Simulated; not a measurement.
Crystal: Mn2Al2Cu.

```
CELL_PARAMETERS angstrom
-1.36859 1.36859 8.51894
1.36859 -1.36859 8.51894
1.36859 1.36859 -8.51894
ATOMIC_POSITIONS crystal
Cu 0.99079 0.99079 0.00000
Mn 0.38791 0.38791 0.00000
Mn 0.81335 0.81335 0.00000
Al 0.21755 0.21755 0.00000
Al 0.59040 0.59040 0.00000
```

The cell comes from a database or a generator and needn't be the stable form of this composition.

Base run:

| Item | Value |
| --- | --- |
| Program | unnamed code |
| Functional | PBEsol |
| Potentials or basis | built-in PAW |
| Cutoff | 420 eV (not typed: the program's choice for these potentials) |
| k mesh | 11 × 11 × 11 |
| Occupations | fermi-dirac, width 0.05 eV |
| Spin | collinear spin, ferromagnetic start |
| Starting moments | [0.7534883721, 5.023255814, 5.023255814, 0.0, 0.0] μB |
| Fixed moment | 10.8 μB |

Its results: pressure 39.2 GPa; site moments Cu +0.57; Mn +3.77, +3.57; Al +0.32, +0.40 μB; largest force 5.880 eV/Å.

Question: The run is repeated on the same cell with these changes: fixed moment from 10.8 μB to 8.6 μB; moments at the start from [0.75, 5.02, 5.02, 0.0, 0.0] to [0.6, 4.0, 4.0, 0.0, 0.0]. What comes out?

Answer: Pressure 25.9 GPa; site moments Cu +0.35; Mn +3.39, +3.09; Al +0.17, +0.24 μB; largest force 5.182 eV/Å.

Caveats: the total moment is fixed, so each spin has its own Fermi level; the PAW data sets come from PBE, with cores solved anew for the run's functional, which leaves a small shift of forces and pressure; forces of over 1 eV/Å show positions far from the minimum, so gaps and moduli don't describe the material at rest; the thresholds are loose for stress; the pressure on the cell as given is tens of GPa (some runs).

Timing: of two timed runs behind this (PBEsol single point; inputs of 5 atoms), the shorter needed 46 s of wall time and the longer 59 s, on 2 threads of Arm Neoverse V2. Launch command: `dft run input.yaml --threads 2 --pin off --max-ram 5632MiB --backend cpu --events-out ev --progress --plain --runs-dir out`. The hosts were shared, so the times are rough. The program was a development build.
